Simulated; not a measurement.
# BaGaGeH: stress in a strained cell

Aim: deform BaGaGeH (zz strain of -1 %) and compute stress, forces and field gradients with LAPW, PAW and all-electron datasets made for the crystal.

Computed with an electronic-structure code (DFT PBEsol, scalar-relativistic, unless a step's input says otherwise).

### Step 1. The system as given

Symmetry: P3m1, No. 156, trigonal system. The conventional cell has a = 4.376 Å, b = 4.376 Å, c = 5.269 Å, α = 90.00°, β = 90.00°, γ = 120.00°. Around Ba (site symmetry 3m) lie 3 H at 2.60 Å. Around Ga (site symmetry 3m) lie 1 H at 1.75 Å. Ge (site symmetry 3m) has 3 Ga at 2.59 Å in its first shell of neighbours. Around H (site symmetry 3m) lie 1 Ga at 1.75 Å and 3 Ba at 2.60 Å.

Structure file:

```cif
data_structure
_symmetry_space_group_name_H-M 'P 1'
_symmetry_Int_Tables_number 1
_cell_length_a 4.3758
_cell_length_b 4.3758
_cell_length_c 5.2687
_cell_angle_alpha 90.000
_cell_angle_beta 90.000
_cell_angle_gamma 120.000
_cell_volume 87.37
loop_
_atom_site_label
_atom_site_type_symbol
_atom_site_fract_x
_atom_site_fract_y
_atom_site_fract_z
_atom_site_occupancy
Ba1 Ba 0.33333 0.66667 0.00000 1
Ga1 Ga 0.00000 0.00000 0.55060 1
Ge1 Ge 0.66667 0.33333 0.44630 1
H1 H 0.00000 0.00000 0.88300 1
```

Atoms are numbered in the order of the input: Ba1, Ga2, Ge3, H4.

### Step 2. After the deformation

Space group P3m1 before, P3m1 after.

### Step 3. LAPW, all electrons

input.yaml

```yaml
crystal:
  lattice:
    - [4.3757982845, 0.0, 0.0]
    - [-2.1878991422, 3.7895524762, 0.0]
    - [0.0, 0.0, 5.216013]
  atoms:
    - { symbol: Ba, position: [0.3333333333, 0.6666666667, 0.0] }
    - { symbol: Ga, position: [0.0, 0.0, 0.5506] }
    - { symbol: Ge, position: [0.6666666667, 0.3333333333, 0.4463] }
    - { symbol: H, position: [0.0, 0.0, 0.883] }
kpoints:
  mp_grid: { grid: [8, 8, 6] }
  band_path:
    path:
      - [0.0, 0.0, 0.0]
      - [0.5, 0.0, 0.0]
      - [0.3333333333, 0.3333333333, 0.0]
      - [0.0, 0.0, 0.0]
      - [0.0, 0.0, 0.5]
      - [0.5, 0.0, 0.5]
      - [0.3333333333, 0.3333333333, 0.5]
      - [0.0, 0.0, 0.5]
      - [0.5, 0.0, 0.5]
    npoints: 5
scf:
  occupations: { method: fermi_dirac, width: 0.02 }
hamiltonian:
  xc: pbesol
  pseudopotentials: { kind: all_electron, lapw: { basis_error: 0.001 } }
output:
  forces: true
  stress: true
  eigenvalues: true
```

On the command line:

```
dft run input.yaml --threads 1 --pin off --max-ram 4096MiB --backend cpu --events-out ev --progress --plain --runs-dir out
```

What it wrote:

```text
LAPW: plane waves up to 9.781 Å⁻¹, error target 1.0e-3 eV per atom; small_component_spin mean_spin; H in spheres of 0.570 Å, 1 of its electrons in bands, Dirac shells []; Ga in spheres of 1.163 Å, 21 of its electrons in bands, Dirac shells []; Ge in spheres of 1.179 Å, 22 of its electrons in bands, Dirac shells []; Ba in spheres of 1.179 Å, 28 of its electrons in bands, Dirac shells []
Engine: dft
Pseudopotentials: kind: all_electron
Pseudopotential: Ba, LAPW, valence charge 28, Koelling and Harmon's equation, gaussian nucleus
Pseudopotential: Ga, LAPW, valence charge 21, Koelling and Harmon's equation, gaussian nucleus
Pseudopotential: Ge, LAPW, valence charge 22, Koelling and Harmon's equation, gaussian nucleus
Pseudopotential: H, LAPW, valence charge 1, Koelling and Harmon's equation, gaussian nucleus
Functional definition: PBEsol
  exchange = pbesol_x
  correlation = pbesol_c
Crystal: 4 atoms, lattice volume = 86.494 Å³
Basis set: ecut = 364.51707689216573 eV, 1361 PW (Γ), exchange–correlation at level 2
Bands: 44, of which v1, the nominal top of the filled ones, is band 36 counted from 1 (35 counted from 0)
Symmetry: 6 space group operations
Space group: P3m1 (ITA 156), of the structure as read, at distance tolerance 4.4e-5 Å
k-points: 50 of 384 (time reversal used)
Non-local potential: Ba, projectors of the file, none
Non-local potential: Ga, projectors of the file, none
Non-local potential: Ge, projectors of the file, none
Non-local potential: H, projectors of the file, none
Initial density: superposition of atomic densities (chi_scale 0.1, normalization cell, long waves kept (reshape's long-wave potential 0.00 eV rms))
Initial wavefunctions: plane waves of lowest kinetic energy (no species holds an atomic orbital)
Functional: x = pbesol(κ = 0.804, μ = 0.12345679012345678), c = pbesol(β = 0.046)
iter 1 solved again at ethr=1.60e-3 eV; its pass at ethr=1.00e-1 eV (dr2=1.15e0 eV) is discarded
SCF iter   1: F=—  HF=-331238.587849 eV  |F-HF|=—  |Δ(HF+E_count)|=         —  Δρ=3.28e-2  dr2=1.15e0  ethr=1.60e-3  ⟨swp⟩=2.0  Hψ=14318  notcnv=0
preconditioner: auto → Resta (q_TF=auto, 2.646 Å⁻¹)  ε∞=2.8  [insulator: Δε(μ)=0.131 eV  Ē_g=17.752 eV  σ=0.020 eV  W_gap=0.92  n_scr=22 (ndim 8)  ℏωp=24.0 eV  f_vac=0.000  D(μ)=0.03/eV (n_scr^D=0)  ε∞_Penn≈2.8]
SCF iter   2: F=—  HF=-331238.187971 eV  |F-HF|=—  |Δ(HF+E_count)|=   4.00e-1  Δρ=1.56e-2  dr2=2.81e-1  ethr=1.60e-3  ⟨swp⟩=3.0  Hψ=7066  notcnv=0
SCF iter   3: F=—  HF=-331238.124298 eV  |F-HF|=—  |Δ(HF+E_count)|=   6.37e-2  Δρ=5.13e-3  dr2=2.94e-2  ethr=3.91e-4  ⟨swp⟩=3.0  Hψ=7268  notcnv=0
SCF iter   4: F=—  HF=-331238.092208 eV  |F-HF|=—  |Δ(HF+E_count)|=         —  Δρ=2.33e-3  dr2=5.78e-3  ethr=4.08e-5  ⟨swp⟩=3.0  Hψ=7231  notcnv=0
the basis was enlarged: its passes take 161.9 KiB over the memory plan, 1 of 1 planned eigensolver slots
iter 5 solved again at ethr=6.58e-7 eV; its pass at ethr=8.03e-6 eV (dr2=4.74e-4 eV) is discarded
SCF iter   5: F=—  HF=-331238.093448 eV  |F-HF|=—  |Δ(HF+E_count)|=   1.24e-3  Δρ=5.66e-4  dr2=4.74e-4  ethr=6.58e-7  ⟨swp⟩=2.0  Hψ=11340  notcnv=0
SCF iter   6: F=—  HF=-331238.092831 eV  |F-HF|=—  |Δ(HF+E_count)|=   6.17e-4  Δρ=2.64e-4  dr2=8.68e-5  ethr=6.58e-7  ⟨swp⟩=3.0  Hψ=6531  notcnv=0
SCF iter   7: F=—  HF=-331238.092860 eV  |F-HF|=—  |Δ(HF+E_count)|=   2.94e-5  Δρ=9.55e-5  dr2=8.27e-6  ethr=1.21e-7  ⟨swp⟩=3.0  Hψ=6602  notcnv=0
SCF iter   8: F=—  HF=-331238.092861 eV  |F-HF|=—  |Δ(HF+E_count)|=   8.23e-7  Δρ=3.42e-5  dr2=1.42e-6  ethr=1.15e-8  ⟨swp⟩=3.0  Hψ=6519  notcnv=0
SCF iter   9: F=—  HF=-331238.092861 eV  |F-HF|=—  |Δ(HF+E_count)|=   5.13e-8  Δρ=7.55e-6  dr2=6.46e-8  ethr=1.97e-9  ⟨swp⟩=3.0  Hψ=6583  notcnv=0
SCF iter  10: F=-331238.092861 eV  HF=-331238.092861 eV  |F-HF|=2.15e-9  |Δ(HF+E_count)|=   2.14e-8  Δρ=2.19e-6  dr2=4.84e-9  ethr=8.97e-11  ⟨swp⟩=3.0  Hψ=6574  notcnv=0
SCF 1 converged in 10 iterations: F = -331238.092861 eV  dr2 = 4.84e-9
NSCF: frozen V_eff on 41 k-points
SCF converged after 10 iterations
Free energy (F): -331238.092861 eV
Harris-Foulkes:  -331238.092861 eV  (|F-HF|=2.15e-9)
Internal energy: -331238.092800 eV  (E = F + TS)
E sigma→0 (E₀):  -331238.092831 eV
Entropy (-TS):   -0.000061 eV (-0.015 meV/atom)
Fermi energy:    10.467106 eV
--- Per-component energies (eV) ---
  E_band       = -3984.701399
  E_kinetic    = 347938.380010
  E_xc         = -9462.826609
  E_electrostatic = -669713.646201  (all electrons and nuclei)
  E_smearing   = -0.000061  (= −TS)
  E_closure    = 0.000000  (closes the sum)
  E_atoms      = -331222.125939  (free atoms, spherical and without spin; not in F)
  Σ components = -331238.092861   (vs F -331238.092861, Δ=0.00e0)
  Basis errors (estimates in eV, not in F): energy 4.8e-4 per atom: plane waves 4.4e-4 (2.8e-4 summed), levels above the bands 1.8e-104, relativity 1.4e-8, radial functions 4.2e-5, core shells 1.9e-8; eigenvalues (radial functions only) 5.4e-6; not estimated: angular momenta, meshes, grids; target (lapw.basis_error) 1.0e-3; muffin-tin radii H 0.570 Å, Ga 1.163 Å, Ge 1.179 Å, Ba 1.179 Å
--- Forces (eV/Å), atoms counted from 1 ---
  atom   1  Ba     0.00000000     0.00000000     0.02035195
  atom   2  Ga     0.00000000     0.00000000    -0.06493457
  atom   3  Ge    -0.00000000     0.00000000     0.00837940
  atom   4  H     -0.00000000    -0.00000000     0.03621361
  max |Σ_I F_I| component: 1.04e-5 eV/Å
--- Stress (GPa, compression-positive) ---
       -2.566803      -0.000000       0.000000
       -0.000000      -2.566803       0.000000
        0.000000       0.000000      -2.032082
  P = ⅓ Tr σ = -2.3886 GPa (-23.886 kbar)
--- Band table (eV; the first three rows and the last of 50) ---
  k-point 0: bands = ["-226.5451", "-163.7663", "-163.7573", "-163.7573", "-151.9514", "-132.6779", "-99.2742", "-99.2742", "-99.2249", "-83.5867", "-83.5734", "-83.5734", "-72.6923", "-72.6881", "-72.6881", "-72.6809", "-72.6809", "-16.9920", "-13.2483", "-13.2483", "-13.1945", "-13.1945", "-13.1822", "-4.2137", "-4.1521", "-4.1521", "-4.1175", "-4.1175", "-2.3714", "-2.0049", "-2.0049", "0.6969", "5.9567", "9.2886", "9.9471", "9.9471", "10.8612", "13.7965", "13.7965", "14.4451", "14.5714", "14.5714", "14.7544", "14.7544"]
  k-point 1: bands = ["-226.5451", "-163.7663", "-163.7573", "-163.7573", "-151.9514", "-132.6779", "-99.2742", "-99.2742", "-99.2249", "-83.5867", "-83.5734", "-83.5734", "-72.6922", "-72.6881", "-72.6881", "-72.6809", "-72.6809", "-16.9912", "-13.2483", "-13.2483", "-13.1946", "-13.1946", "-13.1821", "-4.2127", "-4.1519", "-4.1519", "-4.1179", "-4.1179", "-2.4557", "-2.0027", "-2.0027", "0.8943", "5.6900", "9.4619", "10.0369", "10.0369", "10.9209", "13.1553", "13.1553", "13.8393", "14.0585", "14.0585", "15.6177", "15.7713"]
  k-point 2: bands = ["-226.5451", "-163.7663", "-163.7573", "-163.7573", "-151.9514", "-132.6779", "-99.2742", "-99.2742", "-99.2249", "-83.5867", "-83.5734", "-83.5734", "-72.6922", "-72.6881", "-72.6881", "-72.6809", "-72.6809", "-16.9895", "-13.2483", "-13.2483", "-13.1946", "-13.1946", "-13.1820", "-4.2107", "-4.1515", "-4.1515", "-4.1187", "-4.1187", "-2.6057", "-1.9984", "-1.9984", "1.3092", "5.1568", "9.8928", "10.2548", "10.2548", "10.8861", "12.4824", "12.4824", "13.2900", "13.4064", "13.4064", "16.7240", "16.9934"]
  k-point 49: bands = ["-226.5451", "-163.7663", "-163.7573", "-163.7573", "-151.9514", "-132.6779", "-99.2742", "-99.2742", "-99.2249", "-83.5867", "-83.5734", "-83.5734", "-72.6922", "-72.6881", "-72.6881", "-72.6809", "-72.6809", "-16.9412", "-13.2481", "-13.2471", "-13.1954", "-13.1943", "-13.1802", "-4.1972", "-4.1665", "-4.1422", "-4.1277", "-4.1144", "-2.5246", "-2.3133", "-2.2990", "2.6421", "3.7709", "7.1509", "8.1556", "9.7759", "13.6218", "13.7632", "14.4737", "14.8411", "15.3623", "15.5903", "15.8157", "16.8092"]
```

Run time: 2.6 min. Hardware: 1 thread of Arm Neoverse V2, shared host; peak memory 0.63 GiB.

Read from it: pressure -2.39 GPa; gap 0.12 eV, direct at A; largest force 0.065 eV/Å.

### Step 4. Frozen-core PAW

input.yaml

```yaml
crystal:
  lattice:
    - [4.3757982845, 0.0, 0.0]
    - [-2.1878991422, 3.7895524762, 0.0]
    - [0.0, 0.0, 5.216013]
  atoms:
    - { symbol: Ba, position: [0.3333333333, 0.6666666667, 0.0] }
    - { symbol: Ga, position: [0.0, 0.0, 0.5506] }
    - { symbol: Ge, position: [0.6666666667, 0.3333333333, 0.4463] }
    - { symbol: H, position: [0.0, 0.0, 0.883] }
kpoints:
  mp_grid: { grid: [8, 8, 6] }
scf:
  occupations: { method: fermi_dirac, width: 0.02 }
hamiltonian:
  xc: pbesol
  pseudopotentials: { kind: paw }
output:
  forces: true
  stress: true
  eigenvalues: true
  efg: { contact_densities: true }
  write_density: true
  write_potential: true
  elf: true
  volumetric_format: npy
```

On the command line:

```
dft run input.yaml --threads 1 --pin off --max-ram 4096MiB --backend cpu --events-out ev --progress --plain --runs-dir out
```

What it wrote:

```text
Ba: output.efg is read without spin–orbit coupling, which moves field gradients at and beside such atoms by some per cent and up to a factor of two; PAW files take it under magnetization.noncollinear and magnetization.spin_orbit
Engine: dft
Pseudopotentials: kind: paw
Pseudopotential: Ba, paw, valence charge 10, recommended cutoff 420 eV (normal)
Pseudopotential: Ga, paw, valence charge 13, recommended cutoff 420 eV (normal)
Pseudopotential: Ge, paw, valence charge 14, recommended cutoff 420 eV (normal)
Pseudopotential: H, paw, valence charge 1, recommended cutoff 420 eV (normal)
Functional definition: PBEsol
  exchange = pbesol_x
  correlation = pbesol_c
Crystal: 4 atoms, lattice volume = 86.494 Å³
Basis set: ecut = 420 eV, 1715 PW (Γ), exchange–correlation on 60×60×72 points (8 copies of the dense FFT grid, shifted against one another)
Bands: 23, of which v1, the nominal top of the filled ones, is band 19 counted from 1 (18 counted from 0)
Symmetry: 6 space group operations
Space group: P3m1 (ITA 156), of the structure as read, at distance tolerance 4.4e-5 Å
k-points: 50 of 384 (time reversal used)
Non-local potential: Ba, projectors of the file, l = 0: 3, l = 1: 2, l = 2: 2, l = 3: 2
Non-local potential: Ga, projectors of the file, l = 0: 2, l = 1: 2, l = 2: 3, l = 3: 1
Non-local potential: Ge, projectors of the file, l = 0: 2, l = 1: 2, l = 2: 3, l = 3: 1
Non-local potential: H, projectors of the file, l = 0: 2, l = 1: 1
PAW form: soft (Blöchl's): semilocal exchange-correlation on the pseudo side does not see the compensation charge
PAW frozen core: Ba, regenerated for the run's functional, and the local potential with it (the file was generated under x = pbe(κ = 0.804, μ = 0.2195149727645171), c = pbe(β = 0.06672455060314922))
PAW frozen core: Ga, regenerated for the run's functional, and the local potential with it (the file was generated under x = pbe(κ = 0.804, μ = 0.2195149727645171), c = pbe(β = 0.06672455060314922))
PAW frozen core: Ge, regenerated for the run's functional, and the local potential with it (the file was generated under x = pbe(κ = 0.804, μ = 0.2195149727645171), c = pbe(β = 0.06672455060314922))
PAW one-centre angular grid: Ba, 194 points (default); XC on 64 Gauss nodes
PAW one-centre angular grid: Ga, 590 points (default); XC on 64 Gauss nodes
PAW one-centre angular grid: Ge, 590 points (default); XC on 64 Gauss nodes
PAW one-centre angular grid: H, 110 points (default); XC on 64 Gauss nodes
Initial density: superposition of atomic densities (neutral atoms: chi_scale 0, normalization atom), corrected by the library's trained network
Initial wavefunctions: pseudopotential atomic-orbital guess
Functional: x = pbesol(κ = 0.804, μ = 0.12345679012345678), c = pbesol(β = 0.046)
SCF iter   1: F=—  HF=-13877.141297 eV  |F-HF|=—  |Δ(HF+E_count)|=         —  Δρ=4.28e-3  dr2=1.53e-2  ethr=1.77e-3  ⟨swp⟩=7.9  Hψ=6026  notcnv=0
preconditioner: auto → Resta (q_TF=auto, 2.379 Å⁻¹)  ε∞=3.1  [insulator: Δε(μ)=0.146 eV  Ē_g=16.629 eV  σ=0.020 eV  W_gap=0.95  n_scr=20 (ndim 8)  ℏωp=24.0 eV  f_vac=0.000  D(μ)=0.02/eV (n_scr^D=0)  ε∞_Penn≈3.1]
SCF iter   2: F=—  HF=-13877.136092 eV  |F-HF|=—  |Δ(HF+E_count)|=   5.20e-3  Δρ=2.04e-3  dr2=3.93e-3  ethr=4.03e-5  ⟨swp⟩=2.1  Hψ=1923  notcnv=0
SCF iter   3: F=—  HF=-13877.135172 eV  |F-HF|=—  |Δ(HF+E_count)|=   9.21e-4  Δρ=2.91e-4  dr2=7.59e-5  ethr=1.03e-5  ⟨swp⟩=2.2  Hψ=1610  notcnv=0
SCF iter   4: F=—  HF=-13877.135174 eV  |F-HF|=—  |Δ(HF+E_count)|=   2.43e-6  Δρ=1.07e-4  dr2=1.20e-5  ethr=2.00e-7  ⟨swp⟩=2.1  Hψ=2040  notcnv=0
SCF iter   5: F=—  HF=-13877.135178 eV  |F-HF|=—  |Δ(HF+E_count)|=   3.81e-6  Δρ=3.99e-5  dr2=1.72e-6  ethr=3.16e-8  ⟨swp⟩=2.0  Hψ=2050  notcnv=0
SCF iter   6: F=-13877.135177 eV  HF=-13877.135177 eV  |F-HF|=5.16e-9  |Δ(HF+E_count)|=   1.32e-6  Δρ=1.25e-5  dr2=9.64e-8  ethr=2.63e-10  ⟨swp⟩=7.2  Hψ=9130  notcnv=0
SCF 1 converged in 6 iterations: F = -13877.135177 eV  dr2 = 9.64e-8
SCF converged after 6 iterations
Free energy (F): -13877.135177 eV
Harris-Foulkes:  -13877.135177 eV  (|F-HF|=5.16e-9)
Internal energy: -13877.135117 eV  (E = F + TS)
E sigma→0 (E₀):  -13877.135147 eV
Entropy (-TS):   -0.000060 eV (-0.015 meV/atom)
Fermi energy:    8.306520 eV
--- Per-component energies (eV) ---
  E_band       = -238.141944
  E_kinetic    = 408.932790
  E_local      = -5142.105312  (includes V_loc(G=0)·N_el)
  E_nonlocal   = 903.797385
  E_hartree    = 2310.699743
  E_xc         = -319.591773
  E_vxc        = -270.503391  (∫ρ·V_xc dr)
  E_paw        = -9068.039095  (= ΣΔE_a)
  E_vpaw       = -759.650417  (= ΣTr[D̂ρ^β])
  E_aug_tail   = -0.000911  (compensation charges beyond the density's cutoff)
  E_ewald      = -2972.760292
  E_core_change = 1.932347  (= ΣΔE_core)
  E_smearing   = -0.000060  (= −TS)
  E_closure    = -0.000000  (closes the sum)
  Σ components = -13877.135177   (vs F -13877.135177, Δ=0.00e0)
--- Forces (eV/Å), atoms counted from 1 ---
  atom   1  Ba    -0.00000000     0.00000000     0.01990126
  atom   2  Ga     0.00000000     0.00000000    -0.06743170
  atom   3  Ge    -0.00000000    -0.00000000     0.00929743
  atom   4  H     -0.00000000    -0.00000000     0.03826730
  max |Σ_I F_I| component: 3.43e-5 eV/Å
--- Stress (GPa, compression-positive) ---
       -2.577517      -0.000000       0.000000
       -0.000000      -2.577517       0.000000
        0.000000      -0.000000      -2.033762
  P = ⅓ Tr σ = -2.3963 GPa (-23.963 kbar)
--- PAW observables at the nuclei: V_zz in 10²¹ V/m², potentials from the cell's mean, atoms counted from 1 ---
  atom   1  Ba V_zz =    +4.856189   η = 0.0000   by run symmetry: allowed
            electrostatic potential = -9623.070003 V   contact ρ = 2062638.851191 e/Å³
  atom   2  Ga V_zz =    +1.660479   η = 0.0000   by run symmetry: allowed
            electrostatic potential = -4131.941948 V   contact ρ = 187052.633306 e/Å³
  atom   3  Ge V_zz =    -8.388678   η = 0.0000   by run symmetry: allowed
            electrostatic potential = -4322.909213 V   contact ρ = 209851.840155 e/Å³
  atom   4  H  V_zz =    +0.394319   η = 0.0000   by run symmetry: allowed
            electrostatic potential = -44.143645 V   contact ρ = 2.704026 e/Å³
--- Band table (eV; the first three rows and the last of 50) ---
  k-point 0: bands = ["-19.1521", "-15.4133", "-15.4133", "-15.3553", "-15.3553", "-15.3416", "-6.3862", "-6.3235", "-6.3235", "-6.2893", "-6.2893", "-4.5318", "-4.1646", "-4.1646", "-1.4635", "3.7962", "7.1286", "7.7865", "7.7865", "8.6985", "11.6355", "11.6355", "12.2839"]
  k-point 1: bands = ["-19.1513", "-15.4133", "-15.4133", "-15.3554", "-15.3554", "-15.3415", "-6.3852", "-6.3233", "-6.3233", "-6.2896", "-6.2896", "-4.6160", "-4.1624", "-4.1624", "-1.2661", "3.5296", "7.3016", "7.8764", "7.8764", "8.7584", "10.9945", "10.9945", "11.6785"]
  k-point 2: bands = ["-19.1497", "-15.4133", "-15.4133", "-15.3554", "-15.3554", "-15.3415", "-6.3832", "-6.3230", "-6.3230", "-6.2904", "-6.2904", "-4.7660", "-4.1581", "-4.1581", "-0.8513", "2.9964", "7.7319", "8.0942", "8.0942", "8.7242", "10.3216", "10.3216", "11.1293"]
  k-point 49: bands = ["-19.1014", "-15.4131", "-15.4121", "-15.3562", "-15.3551", "-15.3396", "-6.3697", "-6.3380", "-6.3139", "-6.2993", "-6.2859", "-4.6845", "-4.4737", "-4.4588", "0.4813", "1.6101", "4.9903", "5.9948", "7.6162", "11.4600", "11.6027", "12.3125", "12.6807"]
```

Wall time 16 s (1 thread of Arm Neoverse V2, shared host); peak memory 0.47 GiB.

In short: pressure -2.40 GPa; gap on the k mesh 0.12 eV; largest force 0.067 eV/Å; Vzz Ba1 4.86 (η = 0.00), Ga2 1.66 (η = 0.00), Ge3 -8.39 (η = 0.00), H4 0.39 (η = 0.00) (10²¹ V/m²).

Density in a lattice plane of the grid's cell (edges 4.38 and 5.22 Å, at 0.000 of the third edge), which holds Ga and H.

Ten even steps from ' ' (0.05 e/Å³) to '@' (49.79 e/Å³):
```
                                        
                                        
                                        
                                        
                                        
                                        
                                        
++--                                  --
@@++..                              ..++
++--                                  --
                                        
                                        
                                        
                                        
                                        
                                        
                                        
                                        
                                        
                                        
```
Columns run along the first of these edges and rows up along the second, over one cell in 20 and 20 even steps from the bottom left corner. Atoms in the plane (fractional): Ga at (0.00, 0.55), H at (0.00, 0.88).

ELF in the same plane.

Ten even steps from ' ' (0.04) to '@' (1.00):
```
@@@@@@##--    ..--==++==--..    --##@@@@
@@@@@@%%==..    ::------::    ..==%%@@@@
@@@@@@%%++..      ......      ..++%%@@@@
@@@@%%**==..                  ..==**%%@@
++++====--::..              ..::--====++
::::::::::::::::..........::::::::::::::
    ..::::----------------------::::..  
      ..::--==================--::..    
==    ..::--==++==========++==--::..    
      ..::--++++==========++++--::..    
  ....::--==++++==========++++==--::....
::::::::--======================--::::::
::::::----======================----::::
::::::::::::------------------::::::::::
........................................
                                        
                  ......                
::::..        ..::::--::....        ..::
####++::      ..--======--..      ::++##
@@@@%%++..    ::==++++++==::    ..++%%@@
```
Columns run along the first of these edges and rows up along the second, over one cell in 20 and 20 even steps from the bottom left corner. Atoms in the plane (fractional): Ga at (0.00, 0.55), H at (0.00, 0.88).

Both are smooth fields of the valence electrons: close to the nuclei they are not physical.

The highest ELF values outside the cores: 1.00 at H; 0.83 beside Ge, off the lines to its neighbours, 1.4 Å from Ge; 0.67 on the Ge–Ga line, 1.3 Å from Ge.

(Continued in part 2 of 2.)
